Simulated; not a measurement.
# ClH3NO2Si radical: a spread of methods and bases, part 2 of 2

Gaussian basis; the settings change from run to run. The steps go on from the part before.

## 7. LC-wPBE/6-31++G**

Options: charge +1, multiplicity 1.

Input file in.yaml:

```yaml
crystal:
  periodic: [false, false, false]
  atoms:
    - {symbol: N, position_ang: [-0.891349, 0.629033, 1.216841]}
    - {symbol: Si, position_ang: [0.027104, 0.060218, -0.135098]}
    - {symbol: O, position_ang: [1.543755, -0.091777, 0.427399]}
    - {symbol: O, position_ang: [-0.649648, -1.327170, -0.650891]}
    - {symbol: Cl, position_ang: [0.034508, 1.271469, -1.787080]}
    - {symbol: H, position_ang: [-1.437679, 1.476793, 1.067138]}
    - {symbol: H, position_ang: [2.262890, -0.069654, -0.205628]}
    - {symbol: H, position_ang: [-0.797481, -2.006012, 0.011418]}
basis:
  gaussian: {orbitals: "6-31++G**"}
total_charge: 1
hamiltonian: {xc: {name: LC-wPBE}}
output: {forces: true}
```

On the command line:

```console
$ dft run in.yaml --threads 4 --pin off --events-out ev --progress --plain --max-ram 10444MiB
```

What it wrote:

```text
Functional definition: LC-wPBE
  name "LC-wPBE"
  cite "Vydrov & Scuseria, J. Chem. Phys. 125, 234109 (2006) doi:10.1063/1.2409292"
  cite "Heyd & Scuseria, J. Chem. Phys. 120, 7274 (2004) doi:10.1063/1.1668634"
  cite "Ernzerhof & Perdew, J. Chem. Phys. 109, 3313 (1998) doi:10.1063/1.476928"
  cite "Perdew, Burke & Ernzerhof, Phys. Rev. Lett. 77, 3865 (1996) doi:10.1103/PhysRevLett.77.3865"
  parent pbe
  parameter omega = 0.4/bohr
  exchange = pbe_x_sr(omega) + exact_x_lr(omega)
  correlation = pbe_c
1169 factors; their error is unknown
419 factors; integrals over basis functions are off by at most 2.3e-5 eV
mean field evaluation 1: about -25994.5870 eV, gradient 9.8e1 eV
mean field evaluation 2: about -25985.0002 eV, gradient 1.2e2 eV
mean field evaluation 4: about -26013.1624 eV, gradient 1.1e1 eV
mean field evaluation 8: about -26013.6961 eV, gradient 8.3e-1 eV
mean field evaluation 16: about -26013.7222 eV, gradient 3.1e-1 eV
mean field evaluation 32: about -26013.7227 eV, gradient 8.1e-5 eV
mean field -26013.72268562 eV, -955.9866759620 hartree, gradient 9.6e-6 eV, S^2 0.000000; 2 other end points of the search recorded, 0 dependent functions left out
the calculation of the forces begins
reference -26013.72268563 eV, -955.9866759625 hartree; 28, 28 occupied and 93, 93 virtual orbitals, 1169 factors
Total energy: -26013.72268563 eV, -955.9866759625 hartree
Atom 0 at    -0.891349     0.629033     1.216841 Å, force    -0.186608    -0.404115     1.161828 eV/Å
Atom 1 at     0.027104     0.060218    -0.135098 Å, force     2.622515    -0.107352    -4.013080 eV/Å
Atom 2 at     1.543755    -0.091777     0.427399 Å, force    -1.417059    -0.167782     0.758611 eV/Å
Atom 3 at    -0.649648    -1.327170    -0.650891 Å, force    -0.688499     1.009929     1.014906 eV/Å
Atom 4 at     0.034508     1.271469    -1.787080 Å, force    -0.256135    -0.418455     1.109343 eV/Å
Atom 5 at    -1.437679     1.476793     1.067138 Å, force    -0.684409     0.697616     0.009125 eV/Å
Atom 6 at     2.262890    -0.069654    -0.205628 Å, force     0.683614     0.306003    -0.188857 eV/Å
Atom 7 at    -0.797481    -2.006012     0.011418 Å, force    -0.073420    -0.915844     0.148124 eV/Å
Dipole moment:    -0.362630    -0.042811     0.817091 e Å
```

Wall time 4.8 s (4 threads of Arm Neoverse V1, shared host); peak memory 0.46 GiB.

Largest force 4.795 eV/Å.

## 8. r2SCAN50/cc-pVTZ-DK

Set apart from the defaults: charge +1, multiplicity 1, D3(BJ) dispersion.

in.yaml, as its differences from that of step 7:

```diff
@@ -12,5 +12,5 @@
 basis:
-  gaussian: {orbitals: "6-31++G**"}
+  gaussian: {orbitals: cc-pVTZ-DK}
 total_charge: 1
-hamiltonian: {xc: {name: LC-wPBE}}
+hamiltonian: {xc: {name: r2SCAN50}, dispersion: d3bj}
 output: {forces: true}
```

The command is unchanged.

What it wrote:

```text
Warning: the engine holds no damping parameters fitted to this dispersion correction and functional, so the run takes those fitted to r2scan50 beside the three-body term, which d3bj leaves out (hamiltonian.dispersion, under Limitations)
Functional definition: r2SCAN50
  name "r2SCAN50"
  cite "Bursch, Neugebauer, Ehlert & Grimme, J. Chem. Phys. 156, 134105 (2022) doi:10.1063/5.0086040"
  cite "Furness, Kaplan, Ning, Perdew & Sun, J. Phys. Chem. Lett. 11, 8208 (2020) doi:10.1021/acs.jpclett.0c02405"
  cite "Furness, Kaplan, Ning, Perdew & Sun, J. Phys. Chem. Lett. 11, 9248 (2020) doi:10.1021/acs.jpclett.0c03077"
  parent r2scan
  parameter a = 0.5
  parameter k0 = 0.174
  parameter k1 = 0.065
  parameter a1 = 4.9479
  exchange = (1 - a)*r2scan_x(k0 = k0, k1 = k1, a1 = a1) + a*exact_x
  correlation = r2scan_c
1420 factors; their error is unknown
mean field evaluation 1: about -26057.7169 eV, gradient 1.0e2 eV
mean field evaluation 2: about -26031.0173 eV, gradient 1.5e2 eV
mean field evaluation 4: about -26078.7155 eV, gradient 1.6e1 eV
mean field evaluation 8: about -26079.3266 eV, gradient 9.0e-1 eV
mean field evaluation 16: about -26079.6272 eV, gradient 3.6e-2 eV
mean field evaluation 32: about -26079.5907 eV, gradient 1.8e0 eV
mean field -26079.62724666 eV, -958.4086239086 hartree, gradient 2.2e-5 eV, S^2 0.000000; 2 other end points of the search recorded, 0 dependent functions left out
the calculation of the forces begins
reference -26079.62725189 eV, -958.4086241007 hartree; 28, 28 occupied and 172, 172 virtual orbitals, 1420 factors
Total energy: -26079.69452867 eV, -958.4110964769 hartree
Relativity: scalar
Atom 0 at    -0.891349     0.629033     1.216841 Å, force    -0.474814     0.110581     1.146445 eV/Å
Atom 1 at     0.027104     0.060218    -0.135098 Å, force     3.303754    -1.082407    -4.147081 eV/Å
Atom 2 at     1.543755    -0.091777     0.427399 Å, force    -1.658661     0.007454     0.042664 eV/Å
Atom 3 at    -0.649648    -1.327170    -0.650891 Å, force    -0.475536     1.179010     1.757393 eV/Å
Atom 4 at     0.034508     1.271469    -1.787080 Å, force    -0.304603    -0.460029     1.254256 eV/Å
Atom 5 at    -1.437679     1.476793     1.067138 Å, force    -0.411971     0.236927     0.046626 eV/Å
Atom 6 at     2.262890    -0.069654    -0.205628 Å, force    -0.049853     0.259182     0.276491 eV/Å
Atom 7 at    -0.797481    -2.006012     0.011418 Å, force     0.071684    -0.250718    -0.376795 eV/Å
Dipole moment:    -0.413887     0.025677     0.821899 e Å
```

Run time: 8 s. Hardware: 4 threads of Arm Neoverse V1, shared host; peak memory 0.6 GiB.

Largest force 5.412 eV/Å.

## 9. HF/def2-TZVP

This run has a grid of angular degree 47, high accuracy.

in.yaml, as its differences from that of step 8:

```diff
@@ -12,5 +12,6 @@
 basis:
-  gaussian: {orbitals: cc-pVTZ-DK}
-total_charge: 1
-hamiltonian: {xc: {name: r2SCAN50}, dispersion: d3bj}
+  gaussian: {orbitals: def2-TZVP, final_grid: {core_spheres: 20, valence_spheres: 16, degree: 47}}
+magnetization: {spin_polarized: true, initial_magnetization: 1}
+hamiltonian: {xc: {name: HF}}
+accuracy: high
 output: {forces: true}
```

The command is unchanged.

What it wrote:

```text
Functional definition: HF
  name "HF"
  cite "Fock, Z. Phys. 61, 126 (1930) doi:10.1007/BF01340294"
  parent pbe
  exchange = exact_x
  correlation = 0
3192 factors; integrals over basis functions are off by at most 3.8e-9 eV
mean field evaluation 1: about -25972.2244 eV, gradient 3.4e1 eV
mean field evaluation 2: about -25972.2399 eV, gradient 3.4e1 eV
mean field evaluation 4: about -25976.5881 eV, gradient 2.9e0 eV
mean field evaluation 8: about -25976.6544 eV, gradient 1.9e-1 eV
mean field evaluation 16: about -25976.6555 eV, gradient 1.9e-8 eV
mean field evaluation 32: about -25975.4441 eV, gradient 1.9e-1 eV
mean field evaluation 64: about -25975.4564 eV, gradient 2.8e-1 eV
mean field -25976.65551395 eV, -954.6244825282 hartree, gradient 1.9e-8 eV, S^2 0.758711; 0 other end points of the search recorded, 0 dependent functions left out
the calculation of the forces begins
reference -25976.65551395 eV, -954.6244825282 hartree; 29, 28 occupied and 156, 157 virtual orbitals, 3192 factors
Total energy: -25976.65551395 eV, -954.6244825282 hartree
Atom 0 at    -0.891349     0.629033     1.216841 Å, force    -0.366444     0.632529    -0.310523 eV/Å
Atom 1 at     0.027104     0.060218    -0.135098 Å, force     0.214427    -0.695543     0.169326 eV/Å
Atom 2 at     1.543755    -0.091777     0.427399 Å, force     0.151274     0.108631    -1.014729 eV/Å
Atom 3 at    -0.649648    -1.327170    -0.650891 Å, force     0.205379    -0.148167     0.940746 eV/Å
Atom 4 at     0.034508     1.271469    -1.787080 Å, force     0.000022     0.048719     0.045789 eV/Å
Atom 5 at    -1.437679     1.476793     1.067138 Å, force     0.341423    -0.532808     0.188779 eV/Å
Atom 6 at     2.262890    -0.069654    -0.205628 Å, force    -0.673299    -0.061845     0.689768 eV/Å
Atom 7 at    -0.797481    -2.006012     0.011418 Å, force     0.127218     0.648485    -0.709155 eV/Å
Dipole moment:     0.066937    -0.042784     0.013360 e Å
```

Run time: 14 s. Hardware: 4 threads of Arm Neoverse V1, shared host; peak memory 1 GiB.

Largest force 1.032 eV/Å, dipole 0.39 D, ⟨S²⟩ 0.759.

## 10. r2SCANh/x2c-TZVPPall

Set apart from the defaults: the search for lower states set to off.

in.yaml, as its differences from that of step 9:

```diff
@@ -12,6 +12,6 @@
 basis:
-  gaussian: {orbitals: def2-TZVP, final_grid: {core_spheres: 20, valence_spheres: 16, degree: 47}}
+  gaussian: {orbitals: x2c-TZVPPall}
 magnetization: {spin_polarized: true, initial_magnetization: 1}
-hamiltonian: {xc: {name: HF}}
-accuracy: high
+hamiltonian: {xc: {name: r2SCANh}}
+scf: {lower_state_search: off}
 output: {forces: true}
```

Launched as before.

What it wrote:

```text
Functional definition: r2SCANh
  name "r2SCANh"
  cite "Bursch, Neugebauer, Ehlert & Grimme, J. Chem. Phys. 156, 134105 (2022) doi:10.1063/5.0086040"
  cite "Furness, Kaplan, Ning, Perdew & Sun, J. Phys. Chem. Lett. 11, 8208 (2020) doi:10.1021/acs.jpclett.0c02405"
  cite "Furness, Kaplan, Ning, Perdew & Sun, J. Phys. Chem. Lett. 11, 9248 (2020) doi:10.1021/acs.jpclett.0c03077"
  parent r2scan
  parameter a = 0.1
  parameter k0 = 0.174
  parameter k1 = 0.065
  parameter a1 = 4.9479
  exchange = (1 - a)*r2scan_x(k0 = k0, k1 = k1, a1 = a1) + a*exact_x
  correlation = r2scan_c
these checks for a lower state are left out or cut short: stability, starts, cluster_reference, orbital_swaps, neighbouring_geometries, increment
1233 factors; their error is unknown
mean field evaluation 1: about -26068.0358 eV, gradient 7.4e1 eV
mean field evaluation 2: about -25906.8947 eV, gradient 1.7e2 eV
mean field evaluation 4: about -26088.5711 eV, gradient 3.3e1 eV
mean field evaluation 8: about -26093.7720 eV, gradient 5.9e-1 eV
mean field evaluation 16: about -26093.7858 eV, gradient 1.5e-2 eV
mean field evaluation 32: about -26093.7858 eV, gradient 1.2e-6 eV
mean field -26093.78576280 eV, -958.9289397795 hartree, gradient 1.3e-6 eV, S^2 0.755330; 0 other end points of the search recorded, 0 dependent functions left out
the calculation of the forces begins
reference -26093.78577260 eV, -958.9289401398 hartree; 29, 28 occupied and 190, 191 virtual orbitals, 1233 factors
Total energy: -26093.78577260 eV, -958.9289401398 hartree
Relativity: scalar
Atom 0 at    -0.891349     0.629033     1.216841 Å, force    -0.007043     0.046685    -0.065769 eV/Å
Atom 1 at     0.027104     0.060218    -0.135098 Å, force     0.019077    -0.040973     0.036404 eV/Å
Atom 2 at     1.543755    -0.091777     0.427399 Å, force     0.007129     0.005744    -0.109332 eV/Å
Atom 3 at    -0.649648    -1.327170    -0.650891 Å, force     0.012379    -0.011323     0.120736 eV/Å
Atom 4 at     0.034508     1.271469    -1.787080 Å, force     0.002604    -0.009288    -0.002563 eV/Å
Atom 5 at    -1.437679     1.476793     1.067138 Å, force     0.045493    -0.082821     0.019449 eV/Å
Atom 6 at     2.262890    -0.069654    -0.205628 Å, force    -0.097099     0.000971     0.086400 eV/Å
Atom 7 at    -0.797481    -2.006012     0.011418 Å, force     0.017460     0.091005    -0.085325 eV/Å
Dipole moment:     0.073353    -0.077151     0.018608 e Å
Checks for a lower state left out: stability, starts, cluster_reference, orbital_swaps, neighbouring_geometries, increment
```

It took 7.5 s on 4 threads of Arm Neoverse V1, shared host; peak memory 0.67 GiB.

Largest force 0.130 eV/Å, dipole 0.52 D, ⟨S²⟩ 0.755.

## 11. The runs in one table

```csv
level,charge,multiplicity,geometry,functions,energy (eV),time
PBE-QIDH/cc-pVTZ-DK,0,2,relaxed,200,-26079.215,8.5 s
BLYP/pcseg-2,1,1,shaken,200,-26024.903,22 s
r2SCAN50/ANO-RCC-VTZP,0,2,shaken,200,-26088.988,15 s
BHLYP/cc-pVTZ,-1,1,relaxed,200,-26038.220,2 s
rPW86-PBE/def2-mTZVP,0,2,"relaxed, point charge",120,-26066.896,5.5 s
LC-wPBE/6-31++G**,1,1,relaxed,121,-26013.723,4.8 s
r2SCAN50/cc-pVTZ-DK,1,1,relaxed,200,-26079.695,8 s
HF/def2-TZVP,0,2,relaxed,185,-25976.656,14 s
r2SCANh/x2c-TZVPPall,0,2,relaxed,219,-26093.786,7.5 s
```

## 12. Summary of results

This closing draws on all 2 parts.

| quantity | value |
| --- | --- |
| runs | 9 |
| quickest | BHLYP/cc-pVTZ, 2 s |
| slowest | BLYP/pcseg-2, 22 s |
| spread of total energies, same state and geometry | 117.1 eV |
| dipole, same state and geometry | 0.39 to 0.52 D |

In words: BLYP/pcseg-2 took 10 times as long as BHLYP/cc-pVTZ. The jobs differ in tasks and options as well as level. Total energies at one charge and spin differ by 117 eV between levels, so only differences within one level mean anything. Some of these runs are scalar-relativistic and others not, which shifts the totals of all-electron atoms past neon by several eV an atom and more; core potentials, where a basis has them, take the core out of the total altogether. At the PBE0-D4/def2-TZVP geometry and in the same state, the sound runs without point charges leave forces up to 1.03 eV/Å (HF/def2-TZVP), against 16.6 eV/Å where the atoms were moved.
